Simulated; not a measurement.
# Al₂O₃: a line through a two-coordinate scan

Aim: follow the energy of Al₂O₃ (R3m, No. 160; 5 atoms in the cell) along one coordinate, amplitude of mode 5 (225 cm⁻¹), with the other held at amplitude of mode 4 (225 cm⁻¹) = 0.000 Å.

Computed with an electronic-structure code (DFT PBEsol, scalar-relativistic, plane waves, PAW, unless a step's input says otherwise).

2 further runs of the same task are left out: 2 set aside as unsound or not needed.

### Step 1. The system as given

The structure is trigonal, space group R3m (No. 160). The conventional cell has a = 3.016 Å, b = 3.016 Å, c = 17.321 Å, α = 90.00°, β = 90.00°, γ = 120.00°. Around Al (site symmetry 3m) lie 6 O at 1.97 to 1.99 Å. Al (site symmetry 3m) has 5 O at 1.74 to 1.96 Å as nearest neighbours. O (site symmetry 3m) is surrounded by 3 Al at 1.74 Å. Around O (site symmetry 3m) lie 4 Al at 1.93 to 1.99 Å. O (site symmetry 3m) has 4 Al at 1.96 to 1.97 Å as nearest neighbours.

As a file:

```
Al O
1.0
     1.50788    0.87057    5.77352
    -1.50788    0.87057    5.77352
     0.00000   -1.74115    5.77352
Al O
2 3
Direct
  0.80707 0.80707 0.80707
  0.30672 0.30672 0.30672
  0.97179 0.97179 0.97179
  0.41789 0.41789 0.41789
  0.19354 0.19354 0.19354
```

It goes back to an entry of the Materials Project, which need not be the stable form.

This cell was relaxed beforehand with the same method: volume 9.09 Å³/atom, gap on the mesh 4.07 eV.

### Step 2. Plan of the line

The energy is mapped over two normal modes frozen in (zone-centre modes of the cell shown).

First coordinate, amplitude of mode 4 (225 cm⁻¹), largest displacement: 7 values from −0.179 Å. Second coordinate, amplitude of mode 5 (225 cm⁻¹), largest displacement: 7 values from −0.179 Å.

Nothing else is relaxed (the cell and all other modes fixed). Energies count from the relaxed high-symmetry cell. Points are written as (first, second).

The modes come from a phonon run on the reference cell, made beforehand.

The patterns, per unit of each coordinate (Å):

| atom | x1 | y1 | z1 | x2 | y2 | z2 |
| --- | --- | --- | --- | --- | --- | --- |
| Al1 | -0.500 | 0.866 | 0.000 | 0.866 | 0.500 | 0.000 |
| Al2 | 0.443 | -0.767 | 0.000 | -0.767 | -0.443 | 0.000 |
| O3 | 0.416 | -0.721 | 0.000 | -0.721 | -0.416 | 0.000 |
| O4 | -0.130 | 0.226 | 0.000 | 0.226 | 0.130 | 0.000 |
| O5 | -0.190 | 0.329 | 0.000 | 0.329 | 0.190 | 0.000 |

### Step 3. Grid point (0.000 Å, −0.179 Å)

Input file input.yaml:

```yaml
crystal:
  lattice:
    - [1.5078782496, 0.8705739133, 5.7735195952]
    - [-1.5078782496, 0.8705739133, 5.7735195952]
    - [0.0, -1.7411478266, 5.7735195952]
  atoms:
    - { symbol: Al, position: [0.7385290709, 0.8413348162, 0.8413348162] }
    - { symbol: Al, position: [0.3674584122, 0.2763538894, 0.2763538894] }
    - { symbol: O, position: [1.0288546901, 0.9432530984, 0.9432530984] }
    - { symbol: O, position: [0.4000306369, 0.4268172593, 0.4268172593] }
    - { symbol: O, position: [0.1674810513, 0.2065624758, 0.2065624758] }
basis:
  ecutwfc: 520.0
kpoints:
  mp_grid: { grid: [9, 9, 9] }
hamiltonian:
  xc: pbesol
  pseudopotentials: { kind: paw, paw: { folder: soft_1 } }
scf:
  occupations: { method: gaussian, width: 0.05 }
output:
  forces: true
  stress: true
  eigenvalues: true
```

Started as:

```console
$ dft run input.yaml --threads 1 --pin off --max-ram 2048MiB --backend cpu --events-out ev --progress --plain --runs-dir out
```

Further runs follow: the other points of the line.

Before running it: what results should come out? Wanted: for each run, amplitude of mode 5; energy; slope; pressure; largest force on an atom.

The runs gave:

| amplitude of mode 5 (225 cm⁻¹), largest displacement (Å) | step | energy (meV) | slope (meV per Å) | pressure (GPa) | band gap on the k-mesh (eV) | largest force on an atom (eV/Å) |
| --- | --- | --- | --- | --- | --- | --- |
| −0.179 | 3 | 176 | −1908 | 1.06 | 3.971 | 0.90 |
| −0.119 | 4 | 80 | −1311 | 0.47 | 4.027 | 0.59 |
| −0.060 | 5 | 20 | −676 | 0.12 | 4.062 | 0.30 |
| 0.000 | – | 0 | 0 | −0.01 | 4.074 | 0.00 |
| 0.060 | 6 | 21 | 715 | 0.12 | 4.061 | 0.30 |
| 0.119 | 7 | 86 | 1467 | 0.52 | 4.021 | 0.62 |
| 0.179 | 8 | 197 | 2260 | 1.21 | 3.952 | 0.96 |

Energies count from the relaxed high-symmetry cell. Rows without a step come from runs not printed here or follow by symmetry. Slopes come from the forces (and the stress, where the cell changes), not from differences of energies.

**Reading.** The lowest point of the line is at 0.000 Å, 0 meV from the zero. A fit to energies and slopes at the lowest point and its two neighbours puts the minimum at 0.0000 Å, with a curvature of about 12000 meV per Å². The highest point computed, at 0.179 Å, lies 197 meV above the lowest. This is one cut through a surface in two coordinates; it holds the lowest point sampled, which need not be a minimum. With the other coordinates free, the energies away from the reference would be the same or lower.

These are semilocal Kohn-Sham gaps, which aren't the measured quantity. Such gaps usually fall short of the measured ones.

Run times: 8 timed runs behind this (inputs of 5 atoms) needed 20 s to 27 min of wall time each (median 34 s), on one thread of Arm Neoverse N1 or Intel Xeon 6975P-C (Granite Rapids). For example: PBEsol cell relaxation, 20 s; PBEsol single point (6 runs), 33 to 34 s each. This isn't a like-for-like benchmark. The hosts were shared with other jobs. The program was a development build.
